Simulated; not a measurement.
# CH8AlNO3: single points with varied inputs

How do the results and run time of CH8AlNO3 respond when the settings are drawn wide?

The runs use an electronic-structure code, Gaussian basis; the settings change from run to run.

### 1 The geometry

An earlier PBE0-D4 in a triple-zeta def2 set relaxation fixed the geometry.

SMILES `C[NH2+][Al-]([OH])([OH])[OH]`, 14 atoms, charge 0, spin multiplicity 1.

Atoms are counted from 1 here; the program's logs count them from 0.

Bond lengths: C1–N2 1.472 Å, C1–H7 1.092 Å, C1–H8 1.089 Å, C1–H9 1.089 Å, N2–Al3 2.003 Å, N2–H10 1.015 Å, N2–H11 1.016 Å, Al3–O4 1.724 Å, Al3–O5 1.723 Å, Al3–O6 1.724 Å, O4–H12 0.955 Å, O5–H13 0.955 Å, O6–H14 0.955 Å. Angles: N2–C1–H7 112.2°, N2–C1–H8 108.3°, N2–C1–H9 108.2°, H7–C1–H8 110.0°, H7–C1–H9 109.6°, H8–C1–H9 108.3°, C1–N2–Al3 113.4°, C1–N2–H10 110.8°, C1–N2–H11 110.5°, Al3–N2–H10 107.8°, Al3–N2–H11 107.5°, H10–N2–H11 106.5°, N2–Al3–O4 98.8°, N2–Al3–O5 99.6°, N2–Al3–O6 100.4°, O4–Al3–O5 117.9°, O4–Al3–O6 117.1°, O5–Al3–O6 116.8° and more.

### 2 CAM-B3LYP/cc-pVTZ

Set apart from the defaults: atoms shaken by 0.08 Å, a grid of angular degree 23, D3(BJ) dispersion.

Contents of in.yaml:

```yaml
crystal:
  periodic: [false, false, false]
  atoms:
    - {symbol: C, position_ang: [0.255208, -1.544829, 0.927245]}
    - {symbol: N, position_ang: [1.020735, -0.627428, 0.332294]}
    - {symbol: Al, position_ang: [-0.281672, 0.877639, -0.341257]}
    - {symbol: O, position_ang: [-0.969732, 1.566943, 1.077153]}
    - {symbol: O, position_ang: [0.648999, 2.038689, -1.100645]}
    - {symbol: O, position_ang: [-1.416127, -0.181571, -1.511199]}
    - {symbol: H, position_ang: [0.730442, -2.525885, 1.099959]}
    - {symbol: H, position_ang: [-0.386710, -2.163279, -0.036705]}
    - {symbol: H, position_ang: [-0.324926, -1.305785, 1.690904]}
    - {symbol: H, position_ang: [1.493410, -0.743141, -0.528657]}
    - {symbol: H, position_ang: [1.327850, -0.136626, 1.029864]}
    - {symbol: H, position_ang: [-1.899657, 1.587018, 1.126291]}
    - {symbol: H, position_ang: [0.832428, 2.729758, -1.028682]}
    - {symbol: H, position_ang: [-1.387491, 0.131224, -2.353227]}
basis:
  gaussian: {orbitals: cc-pVTZ, final_grid: {core_spheres: 8, valence_spheres: 7, degree: 23}}
hamiltonian: {xc: {name: CAM-B3LYP}, dispersion: d3bj}
output: {forces: true}
```

Run with:

```console
dft run in.yaml --threads 4 --pin off --events-out ev --progress --plain --max-ram 11315MiB
```

What it wrote:

```text
Functional definition: CAM-B3LYP
  name "CAM-B3LYP"
  cite "Yanai, Tew & Handy, Chem. Phys. Lett. 393, 51 (2004) doi:10.1016/j.cplett.2004.06.011"
  cite "Iikura, Tsuneda, Yanai & Hirao, J. Chem. Phys. 115, 3540 (2001) doi:10.1063/1.1383587"
  cite "Becke, Phys. Rev. A 38, 3098 (1988) doi:10.1103/PhysRevA.38.3098"
  cite "Lee, Yang & Parr, Phys. Rev. B 37, 785 (1988) doi:10.1103/PhysRevB.37.785"
  cite "Vosko, Wilk & Nusair, Can. J. Phys. 58, 1200 (1980) doi:10.1139/p80-159"
  parameter alpha = 0.19
  parameter beta = 0.46
  parameter omega = 0.33/bohr
  parameter ac = 0.81
  # Exact exchange under (alpha + beta erf(omega r))/r, Becke's under what is left of 1/r.
  exchange = (1 - alpha - beta)*b88_x + beta*b88_x_sr(omega) + alpha*exact_x + beta*exact_x_lr(omega)
  correlation = (1 - ac)*vwn5_c + ac*lyp_c
1605 factors; their error is unknown
396 factors; integrals over basis functions are off by at most 1.1e-5 eV
mean field evaluation 1: about -15378.0307 eV, gradient 1.1e2 eV
mean field evaluation 2: about -15367.5159 eV, gradient 1.3e2 eV
mean field evaluation 4: about -15396.3340 eV, gradient 5.3e0 eV
mean field evaluation 8: about -15396.3836 eV, gradient 6.5e-2 eV
mean field evaluation 16: about -15396.3840 eV, gradient 7.7e-5 eV
mean field -15396.38396481 eV, -565.8066746630 hartree, gradient 2.8e-5 eV, S^2 0.000000; 0 other end points of the search recorded, 0 dependent functions left out
the calculation of the forces begins
reference -15396.38410891 eV, -565.8066799585 hartree; 29, 29 occupied and 267, 267 virtual orbitals, 1605 factors
Total energy: -15396.60625294 eV, -565.8148436012 hartree
Atom 0 at     0.255208    -1.544829     0.927245 Å, force    -1.893882   -10.137158    -6.163781 eV/Å
Atom 1 at     1.020735    -0.627428     0.332294 Å, force    -2.315328     2.363286    -4.532610 eV/Å
Atom 2 at    -0.281672     0.877639    -0.341257 Å, force    -2.304673    -1.314399    -1.668225 eV/Å
Atom 3 at    -0.969732     1.566943     1.077153 Å, force     1.310018    -0.618218     0.020119 eV/Å
Atom 4 at     0.648999     2.038689    -1.100645 Å, force    -7.115248   -29.971725    -3.742187 eV/Å
Atom 5 at    -1.416127    -0.181571    -1.511199 Å, force     1.873052     0.174450     5.594906 eV/Å
Atom 6 at     0.730442    -2.525885     1.099959 Å, force     0.723455     0.660929     1.067139 eV/Å
Atom 7 at    -0.386710    -2.163279    -0.036705 Å, force     0.648103     2.435147     2.823356 eV/Å
Atom 8 at    -0.324926    -1.305785     1.690904 Å, force    -2.548591     1.627264     3.003845 eV/Å
Atom 9 at     1.493410    -0.743141    -0.528657 Å, force     1.022200    -0.612806    -0.217696 eV/Å
Atom 10 at     1.327850    -0.136626     1.029864 Å, force     4.096166     4.081038     4.027276 eV/Å
Atom 11 at    -1.899657     1.587018     1.126291 Å, force    -1.476138     0.018665     0.285589 eV/Å
Atom 12 at     0.832428     2.729758    -1.028682 Å, force     7.901808    29.920951     3.178198 eV/Å
Atom 13 at    -1.387491     0.131224    -2.353227 Å, force     0.079057     1.372576    -3.675930 eV/Å
Dipole moment:     0.607188    -0.429616     0.275262 e Å
```

Run time: 4.7 s. Hardware: 4 threads of Intel Xeon Platinum 8488C, shared host; peak memory 1.1 GiB.

Largest force 31.110 eV/Å, dipole 3.81 D.

### 3 wPBEh/def2-mTZVPP

Set apart from the defaults: unrestricted orbitals, atoms shaken by 0.08 Å.

Contents of in.yaml:

```yaml
crystal:
  periodic: [false, false, false]
  atoms:
    - {symbol: C, position_ang: [0.231684, -1.645970, 0.887601]}
    - {symbol: N, position_ang: [0.787501, -0.463998, 0.144533]}
    - {symbol: Al, position_ang: [-0.457006, 0.930689, -0.513600]}
    - {symbol: O, position_ang: [-0.852252, 1.437308, 1.091292]}
    - {symbol: O, position_ang: [0.851144, 2.036083, -1.235429]}
    - {symbol: O, position_ang: [-1.218550, -0.109453, -1.377031]}
    - {symbol: H, position_ang: [0.796032, -2.386227, 1.153440]}
    - {symbol: H, position_ang: [-0.380145, -2.089539, 0.069728]}
    - {symbol: H, position_ang: [-0.500544, -1.316210, 1.650009]}
    - {symbol: H, position_ang: [1.485345, -0.765728, -0.550349]}
    - {symbol: H, position_ang: [1.397642, 0.030722, 1.035878]}
    - {symbol: H, position_ang: [-1.999417, 1.508195, 1.019612]}
    - {symbol: H, position_ang: [0.882251, 3.028238, -1.058699]}
    - {symbol: H, position_ang: [-1.308896, 0.118963, -2.331412]}
basis:
  gaussian: {orbitals: def2-mTZVPP}
magnetization: {spin_polarized: true, initial_magnetization: 0}
hamiltonian: {xc: {name: wPBEh}}
output: {forces: true}
```

The command is unchanged.

What it wrote:

```text
Functional definition: wPBEh
  name "wPBEh"
  cite "Heyd, Scuseria & Ernzerhof, J. Chem. Phys. 118, 8207 (2003) doi:10.1063/1.1564060"
  cite "Krukau, Vydrov, Izmaylov & Scuseria, J. Chem. Phys. 125, 224106 (2006) doi:10.1063/1.2404663"
  cite "Heyd & Scuseria, J. Chem. Phys. 120, 7274 (2004) doi:10.1063/1.1668634"
  cite "Ernzerhof & Perdew, J. Chem. Phys. 109, 3313 (1998) doi:10.1063/1.476928"
  cite "Perdew, Burke & Ernzerhof, Phys. Rev. Lett. 77, 3865 (1996) doi:10.1103/PhysRevLett.77.3865"
  parent pbe
  parameter a = 0.25
  parameter omega = 0.11/bohr
  exchange = wpbe_x - a*pbe_x_sr(omega) + a*exact_x_sr(omega)
  correlation = pbe_c
1506 factors; their error is unknown
134 factors; integrals over basis functions are off by at most 2.9e-7 eV
mean field evaluation 1: about -15370.3888 eV, gradient 7.6e1 eV
mean field evaluation 2: about -15320.9768 eV, gradient 1.3e2 eV
mean field evaluation 4: about -15390.0699 eV, gradient 8.8e0 eV
mean field evaluation 8: about -15390.3477 eV, gradient 1.6e-1 eV
mean field evaluation 16: about -15390.4031 eV, gradient 1.5e-4 eV
mean field -15390.40307481 eV, -565.5868810093 hartree, gradient 4.2e-5 eV, S^2 0.000000; 0 other end points of the search recorded, 0 dependent functions left out
the calculation of the forces begins
reference -15390.40311863 eV, -565.5868826197 hartree; 29, 29 occupied and 148, 148 virtual orbitals, 1506 factors
Total energy: -15390.40311863 eV, -565.5868826197 hartree
Atom 0 at     0.231684    -1.645970     0.887601 Å, force    -5.681514     4.017402    -4.101591 eV/Å
Atom 1 at     0.787501    -0.463998     0.144533 Å, force     3.769619     0.752573     5.273435 eV/Å
Atom 2 at    -0.457006     0.930689    -0.513600 Å, force     6.118187     5.061766     3.523184 eV/Å
Atom 3 at    -0.852252     1.437308     1.091292 Å, force    -6.333269     0.578535    -0.348212 eV/Å
Atom 4 at     0.851144     2.036083    -1.235429 Å, force    -1.355437     1.062435     0.634262 eV/Å
Atom 5 at    -1.218550    -0.109453    -1.377031 Å, force    -3.993418    -3.226062    -5.874029 eV/Å
Atom 6 at     0.796032    -2.386227     1.153440 Å, force     4.268728    -3.764047     2.033388 eV/Å
Atom 7 at    -0.380145    -2.089539     0.069728 Å, force    -0.190096    -0.105461     0.693865 eV/Å
Atom 8 at    -0.500544    -1.316210     1.650009 Å, force     0.749597    -0.002971    -0.264489 eV/Å
Atom 9 at     1.485345    -0.765728    -0.550349 Å, force    -0.308459     0.162341     0.471805 eV/Å
Atom 10 at     1.397642     0.030722     1.035878 Å, force    -1.766289    -1.217467    -3.741539 eV/Å
Atom 11 at    -1.999417     1.508195     1.019612 Å, force     5.190353    -0.204975     0.796528 eV/Å
Atom 12 at     0.882251     3.028238    -1.058699 Å, force    -0.265665    -2.439914    -0.281232 eV/Å
Atom 13 at    -1.308896     0.118963    -2.331412 Å, force    -0.202335    -0.674156     1.184626 eV/Å
Dipole moment:     0.030312    -0.523107     0.045437 e Å
```

Run time: 4.2 s. Hardware: 4 threads of Intel Xeon Platinum 8488C, shared host; peak memory 0.67 GiB.

Largest force 8.687 eV/Å, dipole 2.53 D, ⟨S²⟩ 0.000.

### 4 SVWN5/cc-pVDZ

This run has charge +1, multiplicity 2, a point charge of -1.00 e beside it.

Contents of in.yaml:

```yaml
crystal:
  periodic: [false, false, false]
  atoms:
    - {symbol: C, position_ang: [0.239115, -1.648039, 0.834637]}
    - {symbol: N, position_ang: [0.923475, -0.478909, 0.259809]}
    - {symbol: Al, position_ang: [-0.333433, 0.903066, -0.464249]}
    - {symbol: O, position_ang: [-1.014404, 1.446653, 1.023086]}
    - {symbol: O, position_ang: [0.797015, 1.933211, -1.257477]}
    - {symbol: O, position_ang: [-1.330176, -0.079750, -1.471218]}
    - {symbol: H, position_ang: [0.942404, -2.396480, 1.205181]}
    - {symbol: H, position_ang: [-0.398612, -2.083589, 0.066787]}
    - {symbol: H, position_ang: [-0.393871, -1.304609, 1.651813]}
    - {symbol: H, position_ang: [1.545049, -0.758268, -0.493050]}
    - {symbol: H, position_ang: [1.504017, -0.026751, 0.959816]}
    - {symbol: H, position_ang: [-1.960756, 1.496917, 1.137098]}
    - {symbol: H, position_ang: [0.867045, 2.854956, -1.019480]}
    - {symbol: H, position_ang: [-1.399768, 0.112393, -2.403952]}
basis:
  gaussian: {orbitals: cc-pVDZ, point_charges: [{charge: -1.00, position_ang: [4.138, 0.748, -0.225]}]}
total_charge: 1
magnetization: {spin_polarized: true, initial_magnetization: 1}
hamiltonian: {xc: {name: SVWN5}}
```

Same command.

What it wrote:

```text
Functional definition: SVWN5
  name "SVWN5"
  cite "Dirac, Proc. Camb. Phil. Soc. 26, 376 (1930) doi:10.1017/S0305004100016108"
  cite "Slater, Phys. Rev. 81, 385 (1951) doi:10.1103/PhysRev.81.385"
  cite "Vosko, Wilk & Nusair, Can. J. Phys. 58, 1200 (1980) doi:10.1139/p80-159"
  exchange = slater_x
  correlation = vwn5_c
1500 factors; their error is unknown
mean field evaluation 1: about -15268.7998 eV, gradient 9.0e1 eV
mean field evaluation 2: about -15101.9746 eV, gradient 1.9e2 eV
mean field evaluation 4: about -15294.1937 eV, gradient 3.7e1 eV
mean field evaluation 8: about -15299.1183 eV, gradient 1.0e1 eV
mean field evaluation 16: about -15299.6993 eV, gradient 1.6e-1 eV
mean field evaluation 32: about -15299.6995 eV, gradient 5.7e-5 eV
mean field evaluation 64: about -15299.4474 eV, gradient 4.8e-1 eV
mean field -15299.69945766 eV, -562.2535845602 hartree, gradient 1.5e-5 eV, S^2 0.751535; 8 other end points of the search recorded, 0 dependent functions left out
reference -15299.69950383 eV, -562.2535862570 hartree; 29, 28 occupied and 99, 100 virtual orbitals, 1500 factors
Total energy: -15299.69950383 eV, -562.2535862570 hartree
```

Run time: 2.8 s. Hardware: 4 threads of Intel Xeon Platinum 8488C, shared host; peak memory 0.26 GiB.

⟨S²⟩ 0.752.

### 5 wPBEh/def2-SVP

This run has atoms shaken by 0.08 Å, relativity set to none, high accuracy.

Contents of in.yaml:

```yaml
crystal:
  periodic: [false, false, false]
  atoms:
    - {symbol: C, position_ang: [0.209226, -1.474082, 0.881912]}
    - {symbol: N, position_ang: [0.995637, -0.568571, 0.221374]}
    - {symbol: Al, position_ang: [-0.237265, 0.843940, -0.532858]}
    - {symbol: O, position_ang: [-0.954236, 1.463569, 0.938919]}
    - {symbol: O, position_ang: [0.840764, 2.009099, -1.316772]}
    - {symbol: O, position_ang: [-1.209877, 0.001766, -1.415706]}
    - {symbol: H, position_ang: [0.935597, -2.551018, 1.209366]}
    - {symbol: H, position_ang: [-0.306003, -2.096979, 0.050674]}
    - {symbol: H, position_ang: [-0.329211, -1.255659, 1.689850]}
    - {symbol: H, position_ang: [1.678791, -0.903108, -0.604363]}
    - {symbol: H, position_ang: [1.380224, -0.026290, 0.996682]}
    - {symbol: H, position_ang: [-1.873471, 1.442741, 1.103192]}
    - {symbol: H, position_ang: [0.948749, 2.804358, -0.924260]}
    - {symbol: H, position_ang: [-1.377616, 0.067029, -2.416308]}
basis:
  gaussian: {orbitals: def2-SVP}
hamiltonian: {xc: {name: wPBEh}, pseudopotentials: {relativity: none}}
accuracy: high
```

Launched as before.

What it wrote:

```text
Functional definition: wPBEh
  name "wPBEh"
  cite "Heyd, Scuseria & Ernzerhof, J. Chem. Phys. 118, 8207 (2003) doi:10.1063/1.1564060"
  cite "Krukau, Vydrov, Izmaylov & Scuseria, J. Chem. Phys. 125, 224106 (2006) doi:10.1063/1.2404663"
  cite "Heyd & Scuseria, J. Chem. Phys. 120, 7274 (2004) doi:10.1063/1.1668634"
  cite "Ernzerhof & Perdew, J. Chem. Phys. 109, 3313 (1998) doi:10.1063/1.476928"
  cite "Perdew, Burke & Ernzerhof, Phys. Rev. Lett. 77, 3865 (1996) doi:10.1103/PhysRevLett.77.3865"
  parent pbe
  parameter a = 0.25
  parameter omega = 0.11/bohr
  exchange = wpbe_x - a*pbe_x_sr(omega) + a*exact_x_sr(omega)
  correlation = pbe_c
3025 factors; integrals over basis functions are off by at most 7.7e-9 eV
117 factors; integrals over basis functions are off by at most 2.2e-9 eV
mean field evaluation 1: about -15360.0644 eV, gradient 9.9e1 eV
mean field evaluation 2: about -15335.9804 eV, gradient 1.5e2 eV
mean field evaluation 4: about -15377.5405 eV, gradient 6.4e0 eV
mean field evaluation 8: about -15377.9359 eV, gradient 2.2e-1 eV
mean field evaluation 16: about -15377.9360 eV, gradient 1.8e-4 eV
mean field -15377.93601478 eV, -565.1287250037 hartree, gradient 6.9e-8 eV, S^2 0.000000; 0 other end points of the search recorded, 0 dependent functions left out
reference -15377.93601930 eV, -565.1287251700 hartree; 29, 29 occupied and 99, 99 virtual orbitals, 3025 factors
Total energy: -15377.93601930 eV, -565.1287251700 hartree
```

It took 3.7 s on 4 threads of Intel Xeon Platinum 8488C, shared host; peak memory 0.69 GiB.

### 6 B2PLYP/def2-TZVPD

Contents of in.yaml:

```yaml
crystal:
  periodic: [false, false, false]
  atoms:
    - {symbol: C, position_ang: [0.239115, -1.648039, 0.834637]}
    - {symbol: N, position_ang: [0.923475, -0.478909, 0.259809]}
    - {symbol: Al, position_ang: [-0.333433, 0.903066, -0.464249]}
    - {symbol: O, position_ang: [-1.014404, 1.446653, 1.023086]}
    - {symbol: O, position_ang: [0.797015, 1.933211, -1.257477]}
    - {symbol: O, position_ang: [-1.330176, -0.079750, -1.471218]}
    - {symbol: H, position_ang: [0.942404, -2.396480, 1.205181]}
    - {symbol: H, position_ang: [-0.398612, -2.083589, 0.066787]}
    - {symbol: H, position_ang: [-0.393871, -1.304609, 1.651813]}
    - {symbol: H, position_ang: [1.545049, -0.758268, -0.493050]}
    - {symbol: H, position_ang: [1.504017, -0.026751, 0.959816]}
    - {symbol: H, position_ang: [-1.960756, 1.496917, 1.137098]}
    - {symbol: H, position_ang: [0.867045, 2.854956, -1.019480]}
    - {symbol: H, position_ang: [-1.399768, 0.112393, -2.403952]}
basis:
  gaussian: {orbitals: def2-TZVPD}
hamiltonian: {xc: {name: B2PLYP}}
output: {forces: true}
```

Launched as before.

What it wrote:

```text
Functional definition: B2PLYP
  name "B2PLYP"
  cite "Grimme, J. Chem. Phys. 124, 034108 (2006) doi:10.1063/1.2148954"
  cite "Becke, Phys. Rev. A 38, 3098 (1988) doi:10.1103/PhysRevA.38.3098"
  cite "Lee, Yang & Parr, Phys. Rev. B 37, 785 (1988) doi:10.1103/PhysRevB.37.785"
  parameter a = 0.53
  parameter c = 0.27
  exchange = (1 - a)*b88_x + a*exact_x
  correlation = (1 - c)*lyp_c + c*(mp2_os + mp2_ss)
2100 factors; integrals over basis functions are off by at most 1.1e-3 eV
mean field evaluation 1: about -15371.8373 eV, gradient 9.1e1 eV
mean field evaluation 2: about -15371.9077 eV, gradient 9.1e1 eV
mean field evaluation 4: about -15385.5770 eV, gradient 7.1e0 eV
mean field evaluation 8: about -15385.6831 eV, gradient 4.9e-1 eV
mean field evaluation 16: about -15385.6837 eV, gradient 2.3e-4 eV
mean field -15385.68365820 eV, -565.4134456480 hartree, gradient 5.3e-6 eV, S^2 0.000000; 0 other end points of the search recorded, 0 dependent functions left out
10 core orbitals not correlated: weight in the atoms' cores, before any rotation towards them, 1.000 or more for the frozen orbitals, at most 0.000 for the correlated occupied ones
reference -15385.68386796 eV, -565.4134533563 hartree; 19, 19 occupied and 280, 280 virtual orbitals, 2100 factors
second order -39.22377665 eV of doubles, -0.00000000 eV of singles
the calculation of the forces begins
Total energy: -15396.27428765 eV, -565.8026441017 hartree
Atom 0 at     0.239115    -1.648039     0.834637 Å, force    -0.178669    -0.298443     0.144982 eV/Å
Atom 1 at     0.923475    -0.478909     0.259809 Å, force     0.080830     0.183598    -0.089050 eV/Å
Atom 2 at    -0.333433     0.903066    -0.464249 Å, force     0.046595    -0.031698     0.021508 eV/Å
Atom 3 at    -1.014404     1.446653     1.023086 Å, force     0.069891     0.028226     0.071961 eV/Å
Atom 4 at     0.797015     1.933211    -1.257477 Å, force     0.065068    -0.043115    -0.079450 eV/Å
Atom 5 at    -1.330176    -0.079750    -1.471218 Å, force    -0.049751    -0.083052     0.046691 eV/Å
Atom 6 at     0.942404    -2.396480     1.205181 Å, force    -0.048058     0.052125    -0.026135 eV/Å
Atom 7 at    -0.398612    -2.083589     0.066787 Å, force     0.057410     0.011274     0.058635 eV/Å
Atom 8 at    -0.393871    -1.304609     1.651813 Å, force     0.054616    -0.037838    -0.043048 eV/Å
Atom 9 at     1.545049    -0.758268    -0.493050 Å, force     0.042580    -0.012312    -0.010527 eV/Å
Atom 10 at     1.504017    -0.026751     0.959816 Å, force     0.040375     0.003749     0.015757 eV/Å
Atom 11 at    -1.960756     1.496917     1.137098 Å, force    -0.176945     0.035568     0.072545 eV/Å
Atom 12 at     0.867045     2.854956    -1.019480 Å, force     0.050189     0.188791     0.002832 eV/Å
Atom 13 at    -1.399768     0.112393    -2.403952 Å, force    -0.054131     0.003129    -0.186701 eV/Å
Dipole moment:     0.407624    -0.497744     0.268346 e Å
```

Run time: 23 s. Hardware: 4 threads of Intel Xeon Platinum 8488C, shared host; peak memory 1.3 GiB.

Largest force 0.377 eV/Å, dipole 3.35 D.

### 7 B3LYP5/def2-mTZVPP

Options: unrestricted orbitals, density fitting with def2-universal-jkfit.

Changes to in.yaml since step 6:

```diff
@@ -18,4 +18,4 @@
 basis:
-  gaussian: {orbitals: def2-TZVPD}
-hamiltonian: {xc: {name: B2PLYP}}
-output: {forces: true}
+  gaussian: {orbitals: def2-mTZVPP, fitting: {mean_field: def2-universal-jkfit}}
+magnetization: {spin_polarized: true, initial_magnetization: 0}
+hamiltonian: {xc: {name: B3LYP5}}
```

The command is unchanged.

What it wrote:

```text
Functional definition: B3LYP5
  name "B3LYP5"
  cite "Stephens, Devlin, Chabalowski & Frisch, J. Phys. Chem. 98, 11623 (1994) doi:10.1021/j100096a001"
  cite "Becke, Phys. Rev. A 38, 3098 (1988) doi:10.1103/PhysRevA.38.3098"
  cite "Lee, Yang & Parr, Phys. Rev. B 37, 785 (1988) doi:10.1103/PhysRevB.37.785"
  cite "Vosko, Wilk & Nusair, Can. J. Phys. 58, 1200 (1980) doi:10.1139/p80-159"
  parameter a0 = 0.2
  parameter ax = 0.72
  parameter ac = 0.81
  exchange = (1 - a0 - ax)*slater_x + ax*b88_x + a0*exact_x
  correlation = (1 - ac)*vwn5_c + ac*lyp_c
655 factors; integrals over basis functions are off by at most 8.8e-1 eV
mean field evaluation 1: about -15378.9818 eV, gradient 8.0e1 eV
mean field evaluation 2: about -15337.6070 eV, gradient 1.3e2 eV
mean field evaluation 4: about -15399.6746 eV, gradient 6.6e0 eV
mean field evaluation 8: about -15399.8481 eV, gradient 7.4e-2 eV
mean field evaluation 16: about -15399.8482 eV, gradient 3.7e-5 eV
mean field -15399.84816504 eV, -565.9339816731 hartree, gradient 3.7e-5 eV, S^2 0.000000; 0 other end points of the search recorded, 0 dependent functions left out
reference -15399.84843972 eV, -565.9339917674 hartree; 29, 29 occupied and 148, 148 virtual orbitals, 655 factors
Total energy: -15399.84843972 eV, -565.9339917674 hartree
```

Wall time 2.7 s (4 threads of Intel Xeon Platinum 8488C, shared host); peak memory 0.44 GiB.

⟨S²⟩ 0.000.

[end of part 1 of 2]
